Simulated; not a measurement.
# SiGeF (quartet): PBE, r2SCAN, PBE0, B3LYP, r2SCAN0 over vertical spin and charge gaps and displaced geometries, cc-pVDZ, part 2 of 3

Gaussian basis; cc-pVDZ, all electrons in the functionals. Earlier steps stand in the parts before.

## Step 16: PBE0, charge 0, quartet

in.yaml reads:

```yaml
crystal:
  periodic: [false, false, false]
  atoms:
    - {symbol: F, position_ang: [0.000000, -1.068183, 1.360686]}
    - {symbol: Ge, position_ang: [0.000000, 0.397053, 0.388067]}
    - {symbol: Si, position_ang: [0.000000, -0.304362, -1.924126]}
basis:
  gaussian: {orbitals: cc-pVDZ}
magnetization: {spin_polarized: true, initial_magnetization: 3}
hamiltonian: {xc: {name: PBE0}}
output: {forces: true, orbitals: {seedname: orbitals}}
```

Command:

```bash
$ dft run in.yaml --threads 1 --pin off --events-out ev --progress --plain --max-ram 2393MiB
```

The log of the run:

```text
Functional definition: PBE0
  name "PBE0"
  cite "Adamo & Barone, J. Chem. Phys. 110, 6158 (1999) doi:10.1063/1.478522"
  cite "Perdew, Burke & Ernzerhof, Phys. Rev. Lett. 77, 3865 (1996) doi:10.1103/PhysRevLett.77.3865"
  parent pbe
  parameter a = 0.25
  parameter kappa = 0.804
  parameter beta = 0.06672455060314922
  exchange = (1 - a)*pbe_x(kappa = kappa, mu = beta*pi^2/3) + a*exact_x
  correlation = pbe_c(beta = beta)
645 factors; integrals over basis functions are off by at most 6.8e-4 eV
mean field evaluation 1: about -67095.2824 eV, gradient 2.2e1 eV
mean field evaluation 2: about -67086.1854 eV, gradient 5.6e1 eV
mean field evaluation 4: about -67096.9353 eV, gradient 1.9e0 eV
mean field evaluation 8: about -67097.0119 eV, gradient 1.7e-1 eV
mean field evaluation 16: about -67097.0122 eV, gradient 1.8e-4 eV
mean field -67097.01217640 eV, -2465.7697174943 hartree, gradient 4.5e-5 eV, S^2 3.753591; 0 other end points of the search recorded, 0 dependent functions left out
the calculation of the forces begins
reference -67097.01219927 eV, -2465.7697183350 hartree; 29, 26 occupied and 30, 33 virtual orbitals, 645 factors
Total energy: -67097.01219927 eV, -2465.7697183350 hartree
Atom 0 at     0.000000    -1.068183     1.360686 Å, force     0.000000    -0.355214     0.246163 eV/Å
Atom 1 at     0.000000     0.397053     0.388067 Å, force    -0.000000     0.373494    -0.164233 eV/Å
Atom 2 at     0.000000    -0.304362    -1.924126 Å, force     0.000000    -0.018280    -0.081930 eV/Å
Dipole moment:     0.000000     0.348629    -0.080665 e Å
```

Wall time 3.9 s (1 thread of Arm Neoverse V2, shared host).

From the report: ⟨S²⟩ of the determinant 3.754 (pure quartet: 3.75).

## Step 17: PBE0, charge 0, doublet

in.yaml: that of step 16 with these lines changed.

```diff
@@ -8,4 +8,4 @@
   gaussian: {orbitals: cc-pVDZ}
-magnetization: {spin_polarized: true, initial_magnetization: 3}
+magnetization: {spin_polarized: true, initial_magnetization: 1}
 hamiltonian: {xc: {name: PBE0}}
-output: {forces: true, orbitals: {seedname: orbitals}}
+output: {orbitals: {seedname: orbitals}}
```

Same command.

The log of the run, shortened:

```text
Functional definition: PBE0
  name "PBE0"
  cite "Adamo & Barone, J. Chem. Phys. 110, 6158 (1999) doi:10.1063/1.478522"
  cite "Perdew, Burke & Ernzerhof, Phys. Rev. Lett. 77, 3865 (1996) doi:10.1103/PhysRevLett.77.3865"
  parent pbe
[...]
645 factors; integrals over basis functions are off by at most 6.8e-4 eV
[...]
mean field -67096.93447720 eV, -2465.7668621016 hartree, gradient 7.4e-6 eV, S^2 1.427592; 13 other end points of the search recorded, 0 dependent functions left out
reference -67096.93449867 eV, -2465.7668628904 hartree; 28, 27 occupied and 31, 32 virtual orbitals, 645 factors
Total energy: -67096.93449867 eV, -2465.7668628904 hartree
```

Run time: 27 s. Hardware: 1 thread of Arm Neoverse V2, shared host.

From the report: ⟨S²⟩ of the determinant 1.428 (pure doublet: 0.75). The determinant is far from a pure spin state, so its energy mixes those of several spin states (harmless only where they are near-degenerate, as at dissociation).

From charge 0, quartet: +1.8 kcal/mol.

## Step 18: PBE0, charge 0, sextet

in.yaml: that of step 17 with these lines changed.

```diff
@@ -8,4 +8,4 @@
   gaussian: {orbitals: cc-pVDZ}
-magnetization: {spin_polarized: true, initial_magnetization: 1}
+magnetization: {spin_polarized: true, initial_magnetization: 5}
 hamiltonian: {xc: {name: PBE0}}
-output: {orbitals: {seedname: orbitals}}
+output: {forces: true, orbitals: {seedname: orbitals}}
```

The command is unchanged.

The log of the run:

```text
Functional definition: PBE0
  name "PBE0"
  cite "Adamo & Barone, J. Chem. Phys. 110, 6158 (1999) doi:10.1063/1.478522"
  cite "Perdew, Burke & Ernzerhof, Phys. Rev. Lett. 77, 3865 (1996) doi:10.1103/PhysRevLett.77.3865"
  parent pbe
  parameter a = 0.25
  parameter kappa = 0.804
  parameter beta = 0.06672455060314922
  exchange = (1 - a)*pbe_x(kappa = kappa, mu = beta*pi^2/3) + a*exact_x
  correlation = pbe_c(beta = beta)
645 factors; integrals over basis functions are off by at most 6.8e-4 eV
mean field evaluation 1: about -67091.8736 eV, gradient 1.4e1 eV
mean field evaluation 2: about -67090.6325 eV, gradient 2.5e1 eV
mean field evaluation 4: about -67092.8907 eV, gradient 1.4e0 eV
mean field evaluation 8: about -67092.9627 eV, gradient 7.3e-2 eV
mean field evaluation 16: about -67092.9628 eV, gradient 1.5e-4 eV
mean field -67092.96275887 eV, -2465.6209041449 hartree, gradient 2.7e-5 eV, S^2 8.752672; 0 other end points of the search recorded, 0 dependent functions left out
the calculation of the forces begins
reference -67092.96278255 eV, -2465.6209050153 hartree; 30, 25 occupied and 29, 34 virtual orbitals, 645 factors
Total energy: -67092.96278255 eV, -2465.6209050153 hartree
Atom 0 at     0.000000    -1.068183     1.360686 Å, force     0.000000    -0.335142     0.445829 eV/Å
Atom 1 at     0.000000     0.397053     0.388067 Å, force    -0.000000     0.172386    -0.515750 eV/Å
Atom 2 at     0.000000    -0.304362    -1.924126 Å, force     0.000000     0.162756     0.069922 eV/Å
Dipole moment:     0.000000     0.322250    -0.185126 e Å
```

Run time: 3.9 s. Hardware: 1 thread of Arm Neoverse V2, shared host.

From the report: ⟨S²⟩ of the determinant 8.753 (pure sextet: 8.75).

From charge 0, quartet: +93.4 kcal/mol.

Orbitals, density, ELF and potential are computed afterwards from the orbital file.

Frontier orbitals at PBE0/cc-pVDZ (alpha spin), with the share of their density that lies nearest to each atom:

```
orbital  energy (eV)                      lies on
 HOMO-1        -6.37            Si3 88 %; Ge2 9 %
   HOMO        -4.70   Ge2 53 %; Si3 40 %; F1 7 %
   LUMO        -0.25  Ge2 59 %; F1 25 %; Si3 16 %
```

ELF in a plane through or near 3 of the atoms.

Ten even steps from '0' (0.00) to '9' (0.84):
```
0000000000000000000000000000
0000000000000000000000000000
0000001222110000000000000000
0000013444321000000000000000
0000136777653100011100000000
0001257899864100244321000000
0012467656885102689864000000
0013563101686203899986100000
0024660585387414891797200000
0025762897398412598997200000
0035782361696222258875100000
0035898656983367513321000000
0035789998862476522100000000
0024689887642276323100000000
0002356653222222355310000000
0000234321112345676310000000
0000001000001256663100000000
0000000000000133431000000000
0000000000000000000000000000
0000000000000000000000000000
```
The map spans 8.9 Å across and 6.8 Å up, centred on the molecule. Atoms in the plane (x, y in Å): F1 (1.5, 0.5), Ge2 (0.3, -0.8), Si3 (-1.8, 0.3).

On the surface of density 0.002 e/bohr³ the electrostatic potential runs from -1.00 V near F1 to 1.72 V near Ge2.

The spin density lies nearest to Si3 57 %; Ge2 37 %; F1 6 %.

## Step 19: PBE0, charge 1, triplet

in.yaml: that of step 18 with these lines changed.

```diff
@@ -8,4 +8,5 @@
   gaussian: {orbitals: cc-pVDZ}
-magnetization: {spin_polarized: true, initial_magnetization: 5}
+total_charge: 1
+magnetization: {spin_polarized: true, initial_magnetization: 2}
 hamiltonian: {xc: {name: PBE0}}
-output: {forces: true, orbitals: {seedname: orbitals}}
+output: {orbitals: {seedname: orbitals}}
```

Launched as before.

The log of the run, shortened:

```text
Functional definition: PBE0
  name "PBE0"
  cite "Adamo & Barone, J. Chem. Phys. 110, 6158 (1999) doi:10.1063/1.478522"
  cite "Perdew, Burke & Ernzerhof, Phys. Rev. Lett. 77, 3865 (1996) doi:10.1103/PhysRevLett.77.3865"
  parent pbe
[...]
645 factors; integrals over basis functions are off by at most 6.8e-4 eV
[...]
mean field -67089.08682979 eV, -2465.4784663784 hartree, gradient 2.6e-5 eV, S^2 2.011541; 3 other end points of the search recorded, 0 dependent functions left out
reference -67089.08685329 eV, -2465.4784672419 hartree; 28, 26 occupied and 31, 33 virtual orbitals, 645 factors
Total energy: -67089.08685329 eV, -2465.4784672419 hartree
```

It took 4.5 s on 1 thread of Arm Neoverse V2, shared host.

From the report: ⟨S²⟩ of the determinant 2.012 (pure triplet: 2.00).

From charge 0, quartet: +182.8 kcal/mol.

The fields below are evaluated on a grid from the run's orbitals.

Frontier orbitals at PBE0/cc-pVDZ (alpha spin), with the share of their density that lies nearest to each atom:

```
orbital  energy (eV)             lies on
   HOMO       -12.63  Si3 73 %; Ge2 23 %
   LUMO        -9.94  Si3 85 %; Ge2 11 %
```

ELF in a plane through or near 3 of the atoms.

Ten even steps from ' ' (0.00) to '@' (0.97):
```
                                                        
                                                        
                                                        
            ..                                          
      ..--==++++--::..            ......                
    ..==**%%%%##**==::..        ::--==--::..            
    ==##@@@@%%**==--==--..    ::++##%%##++--            
  ..**@@@@@@++..  ..==++--....--**%%%%%%##++..          
  ..##@@@@@@..==##==--**++--..--##%%..**%%**::          
  ::##@@@@%%::##%%**--##**==..::==####%%%%**::          
  ..**@@@@@@::--++..++##++::::::..==####**==..          
    --**%%%%**--::--****----++**==..----::..            
    ..==++**==--::::++++--==**++==::::..                
      ..::::::......--++--::**++::::--::                
                    --++**++----==**##++::              
                    ::**########%%%%%%**::              
                    ..==##@@@@@@@@@@**--..              
                      ::++##%%%%%%##--..                
                        ..::----::..                    
                                                        
```
The map spans 8.9 Å across and 6.8 Å up, centred on the molecule. Atoms in the plane (x, y in Å): F1 (1.5, 0.5), Ge2 (0.3, -0.8), Si3 (-1.8, 0.3).

On the surface of density 0.002 e/bohr³ the electrostatic potential runs from 2.79 V near F1 to 8.18 V near Si3.

The spin density lies nearest to Si3 61 %; Ge2 34 %.

## Step 20: PBE0, charge 1, quintet

in.yaml: that of step 19 with these lines changed.

```diff
@@ -9,3 +9,3 @@
 total_charge: 1
-magnetization: {spin_polarized: true, initial_magnetization: 2}
+magnetization: {spin_polarized: true, initial_magnetization: 4}
 hamiltonian: {xc: {name: PBE0}}
```

Same command.

The log of the run, shortened:

```text
Functional definition: PBE0
  name "PBE0"
  cite "Adamo & Barone, J. Chem. Phys. 110, 6158 (1999) doi:10.1063/1.478522"
  cite "Perdew, Burke & Ernzerhof, Phys. Rev. Lett. 77, 3865 (1996) doi:10.1103/PhysRevLett.77.3865"
  parent pbe
[...]
645 factors; integrals over basis functions are off by at most 6.8e-4 eV
[...]
mean field -67086.12639320 eV, -2465.3696723405 hartree, gradient 5.0e-5 eV, S^2 6.003146; 2 other end points of the search recorded, 0 dependent functions left out
reference -67086.12641819 eV, -2465.3696732586 hartree; 29, 25 occupied and 30, 34 virtual orbitals, 645 factors
Total energy: -67086.12641819 eV, -2465.3696732586 hartree
```

It took 3.8 s on 1 thread of Arm Neoverse V2, shared host.

From the report: ⟨S²⟩ of the determinant 6.003 (pure quintet: 6.00).

From charge 0, quartet: +251.0 kcal/mol.

Orbitals, density, ELF and potential are computed afterwards from the orbital file.

Frontier orbitals at PBE0/cc-pVDZ (alpha spin), with the share of their density that lies nearest to each atom:

```
orbital  energy (eV)                     lies on
   HOMO       -12.27           Si3 88 %; Ge2 8 %
   LUMO        -8.96  Ge2 53 %; Si3 41 %; F1 6 %
```

ELF in a plane through or near 3 of the atoms.

Ten even steps from '0' (0.00) to '9' (0.90):
```
0000000000000000000000000000
0000000000000000000000000000
0000001222110000000000000000
0000013455321000000000000000
0000247898753100001100000000
0001479999874100234320000000
0013688767885102688763000000
0025784101775203799885100000
0026871584376313791797200000
0037872796387422587997200000
0047992351686222258875100000
0047999766873366423321000000
0036899988752466523100000000
0024789886542265334200000000
0002356543233333468620000000
0000123321123456899630000000
0000000000002489997310000000
0000000000001267763100000000
0000000000000011100000000000
0000000000000000000000000000
```
The map spans 8.9 Å across and 6.8 Å up, centred on the molecule. Atoms in the plane (x, y in Å): F1 (1.5, 0.5), Ge2 (0.3, -0.8), Si3 (-1.8, 0.3).

On the surface of density 0.002 e/bohr³ the electrostatic potential runs from 3.18 V near F1 to 7.35 V near Ge2.

The spin density lies nearest to Si3 61 %; Ge2 32 %; F1 7 %.

## Step 21: PBE0, displaced geometry v1

in.yaml reads:

```yaml
crystal:
  periodic: [false, false, false]
  atoms:
    - {symbol: F, position_ang: [-0.010551, -1.068515, 1.380066]}
    - {symbol: Ge, position_ang: [-0.011384, 0.380578, 0.396294]}
    - {symbol: Si, position_ang: [0.036580, -0.261527, -1.958513]}
basis:
  gaussian: {orbitals: cc-pVDZ}
magnetization: {spin_polarized: true, initial_magnetization: 3}
hamiltonian: {xc: {name: PBE0}}
output: {forces: true, orbitals: {seedname: orbitals}}
```

Same command.

The log of the run:

```text
Functional definition: PBE0
  name "PBE0"
  cite "Adamo & Barone, J. Chem. Phys. 110, 6158 (1999) doi:10.1063/1.478522"
  cite "Perdew, Burke & Ernzerhof, Phys. Rev. Lett. 77, 3865 (1996) doi:10.1103/PhysRevLett.77.3865"
  parent pbe
  parameter a = 0.25
  parameter kappa = 0.804
  parameter beta = 0.06672455060314922
  exchange = (1 - a)*pbe_x(kappa = kappa, mu = beta*pi^2/3) + a*exact_x
  correlation = pbe_c(beta = beta)
645 factors; integrals over basis functions are off by at most 7.3e-4 eV
mean field evaluation 1: about -67095.2967 eV, gradient 2.2e1 eV
mean field evaluation 2: about -67086.7253 eV, gradient 5.5e1 eV
mean field evaluation 4: about -67096.9302 eV, gradient 1.9e0 eV
mean field evaluation 8: about -67097.0067 eV, gradient 1.7e-1 eV
mean field evaluation 16: about -67097.0069 eV, gradient 1.6e-4 eV
mean field -67097.00694909 eV, -2465.7695253942 hartree, gradient 4.1e-5 eV, S^2 3.753650; 0 other end points of the search recorded, 0 dependent functions left out
the calculation of the forces begins
reference -67097.00697199 eV, -2465.7695262357 hartree; 29, 26 occupied and 30, 33 virtual orbitals, 645 factors
Total energy: -67097.00697199 eV, -2465.7695262357 hartree
Atom 0 at    -0.010551    -1.068515     1.380066 Å, force     0.001199    -0.528516     0.306289 eV/Å
Atom 1 at    -0.011384     0.380578     0.396294 Å, force     0.000613     0.531313    -0.414547 eV/Å
Atom 2 at     0.036580    -0.261527    -1.958513 Å, force    -0.001812    -0.002797     0.108258 eV/Å
Dipole moment:    -0.002960     0.339619    -0.068450 e Å
```

It took 3.7 s on 1 thread of Arm Neoverse V2, shared host.

From the report: ⟨S²⟩ of the determinant 3.754 (pure quartet: 3.75).

From charge 0, quartet: +0.1 kcal/mol.

## Step 22: PBE0, displaced geometry v2

in.yaml reads:

```yaml
crystal:
  periodic: [false, false, false]
  atoms:
    - {symbol: F, position_ang: [0.120737, -1.067622, 1.352851]}
    - {symbol: Ge, position_ang: [-0.044137, 0.405988, 0.391826]}
    - {symbol: Si, position_ang: [0.032483, -0.327851, -1.928548]}
basis:
  gaussian: {orbitals: cc-pVDZ}
magnetization: {spin_polarized: true, initial_magnetization: 3}
hamiltonian: {xc: {name: PBE0}}
output: {forces: true, orbitals: {seedname: orbitals}}
```

The command is unchanged.

The log of the run:

```text
Functional definition: PBE0
  name "PBE0"
  cite "Adamo & Barone, J. Chem. Phys. 110, 6158 (1999) doi:10.1063/1.478522"
  cite "Perdew, Burke & Ernzerhof, Phys. Rev. Lett. 77, 3865 (1996) doi:10.1103/PhysRevLett.77.3865"
  parent pbe
  parameter a = 0.25
  parameter kappa = 0.804
  parameter beta = 0.06672455060314922
  exchange = (1 - a)*pbe_x(kappa = kappa, mu = beta*pi^2/3) + a*exact_x
  correlation = pbe_c(beta = beta)
645 factors; integrals over basis functions are off by at most 7.0e-4 eV
mean field evaluation 1: about -67095.2551 eV, gradient 2.2e1 eV
mean field evaluation 2: about -67085.4733 eV, gradient 5.8e1 eV
mean field evaluation 4: about -67096.9348 eV, gradient 1.9e0 eV
mean field evaluation 8: about -67097.0138 eV, gradient 1.8e-1 eV
mean field evaluation 16: about -67097.0141 eV, gradient 1.9e-4 eV
mean field -67097.01410709 eV, -2465.7697884460 hartree, gradient 4.7e-5 eV, S^2 3.753616; 0 other end points of the search recorded, 0 dependent functions left out
the calculation of the forces begins
reference -67097.01412994 eV, -2465.7697892856 hartree; 29, 26 occupied and 30, 33 virtual orbitals, 645 factors
Total energy: -67097.01412994 eV, -2465.7697892856 hartree
Atom 0 at     0.120737    -1.067622     1.352851 Å, force     0.016777    -0.149183     0.140860 eV/Å
Atom 1 at    -0.044137     0.405988     0.391826 Å, force    -0.012269     0.107650    -0.184697 eV/Å
Atom 2 at     0.032483    -0.327851    -1.928548 Å, force    -0.004508     0.041533     0.043837 eV/Å
Dipole moment:    -0.039594     0.356532    -0.081304 e Å
```

Run time: 3.9 s. Hardware: 1 thread of Arm Neoverse V2, shared host.

From the report: ⟨S²⟩ of the determinant 3.754 (pure quartet: 3.75).

From charge 0, quartet: 0.0 kcal/mol.

## Step 23: B3LYP, charge 0, quartet

in.yaml reads:

```yaml
crystal:
  periodic: [false, false, false]
  atoms:
    - {symbol: F, position_ang: [0.000000, -1.068183, 1.360686]}
    - {symbol: Ge, position_ang: [0.000000, 0.397053, 0.388067]}
    - {symbol: Si, position_ang: [0.000000, -0.304362, -1.924126]}
basis:
  gaussian: {orbitals: cc-pVDZ}
magnetization: {spin_polarized: true, initial_magnetization: 3}
hamiltonian: {xc: {name: B3LYP}}
```

Launched as before.

The log of the run, shortened:

```text
Functional definition: B3LYP
  name "B3LYP"
  cite "Stephens, Devlin, Chabalowski & Frisch, J. Phys. Chem. 98, 11623 (1994) doi:10.1021/j100096a001"
  cite "Becke, Phys. Rev. A 38, 3098 (1988) doi:10.1103/PhysRevA.38.3098"
  cite "Lee, Yang & Parr, Phys. Rev. B 37, 785 (1988) doi:10.1103/PhysRevB.37.785"
  cite "Vosko, Wilk & Nusair, Can. J. Phys. 58, 1200 (1980) doi:10.1139/p80-159"
[...]
645 factors; integrals over basis functions are off by at most 6.8e-4 eV
[...]
mean field -67111.66862210 eV, -2466.3083319394 hartree, gradient 4.9e-5 eV, S^2 3.752417; 0 other end points of the search recorded, 0 dependent functions left out
reference -67111.66881193 eV, -2466.3083389154 hartree; 29, 26 occupied and 30, 33 virtual orbitals, 645 factors
Total energy: -67111.66881193 eV, -2466.3083389154 hartree
```

Run time: 2.9 s. Hardware: 1 thread of Arm Neoverse V2, shared host.

From the report: ⟨S²⟩ of the determinant 3.752 (pure quartet: 3.75).

## Step 24: B3LYP, charge 0, doublet

in.yaml: that of step 23 with these lines changed.

```diff
@@ -8,3 +8,3 @@
   gaussian: {orbitals: cc-pVDZ}
-magnetization: {spin_polarized: true, initial_magnetization: 3}
+magnetization: {spin_polarized: true, initial_magnetization: 1}
 hamiltonian: {xc: {name: B3LYP}}
```

Same command.

The log of the run, shortened:

```text
Functional definition: B3LYP
  name "B3LYP"
  cite "Stephens, Devlin, Chabalowski & Frisch, J. Phys. Chem. 98, 11623 (1994) doi:10.1021/j100096a001"
  cite "Becke, Phys. Rev. A 38, 3098 (1988) doi:10.1103/PhysRevA.38.3098"
  cite "Lee, Yang & Parr, Phys. Rev. B 37, 785 (1988) doi:10.1103/PhysRevB.37.785"
  cite "Vosko, Wilk & Nusair, Can. J. Phys. 58, 1200 (1980) doi:10.1139/p80-159"
[...]
645 factors; integrals over basis functions are off by at most 6.8e-4 eV
[...]
mean field -67111.67542231 eV, -2466.3085818424 hartree, gradient 3.8e-6 eV, S^2 1.321281; 17 other end points of the search recorded, 0 dependent functions left out
reference -67111.67561073 eV, -2466.3085887668 hartree; 28, 27 occupied and 31, 32 virtual orbitals, 645 factors
Total energy: -67111.67561073 eV, -2466.3085887668 hartree
```

Run time: 33 s. Hardware: 1 thread of Arm Neoverse V2, shared host.

From the report: ⟨S²⟩ of the determinant 1.321 (pure doublet: 0.75). The determinant is far from a pure spin state, so its energy mixes those of several spin states (harmless only where they are near-degenerate, as at dissociation).

From charge 0, quartet: -0.2 kcal/mol.

## Step 25: B3LYP, charge 0, sextet

in.yaml: that of step 24 with these lines changed.

```diff
@@ -8,3 +8,3 @@
   gaussian: {orbitals: cc-pVDZ}
-magnetization: {spin_polarized: true, initial_magnetization: 1}
+magnetization: {spin_polarized: true, initial_magnetization: 5}
 hamiltonian: {xc: {name: B3LYP}}
```

Launched as before.

The log of the run, shortened:

```text
Functional definition: B3LYP
  name "B3LYP"
  cite "Stephens, Devlin, Chabalowski & Frisch, J. Phys. Chem. 98, 11623 (1994) doi:10.1021/j100096a001"
  cite "Becke, Phys. Rev. A 38, 3098 (1988) doi:10.1103/PhysRevA.38.3098"
  cite "Lee, Yang & Parr, Phys. Rev. B 37, 785 (1988) doi:10.1103/PhysRevB.37.785"
  cite "Vosko, Wilk & Nusair, Can. J. Phys. 58, 1200 (1980) doi:10.1139/p80-159"
[...]
645 factors; integrals over basis functions are off by at most 6.8e-4 eV
[...]
mean field -67107.20314965 eV, -2466.1442288537 hartree, gradient 3.7e-5 eV, S^2 8.752406; 0 other end points of the search recorded, 0 dependent functions left out
reference -67107.20333985 eV, -2466.1442358434 hartree; 30, 25 occupied and 29, 34 virtual orbitals, 645 factors
Total energy: -67107.20333985 eV, -2466.1442358434 hartree
```

It took 3.3 s on 1 thread of Arm Neoverse V2, shared host.

From the report: ⟨S²⟩ of the determinant 8.752 (pure sextet: 8.75).

From charge 0, quartet: +103.0 kcal/mol.

(Part 2 of 3 ends here.)
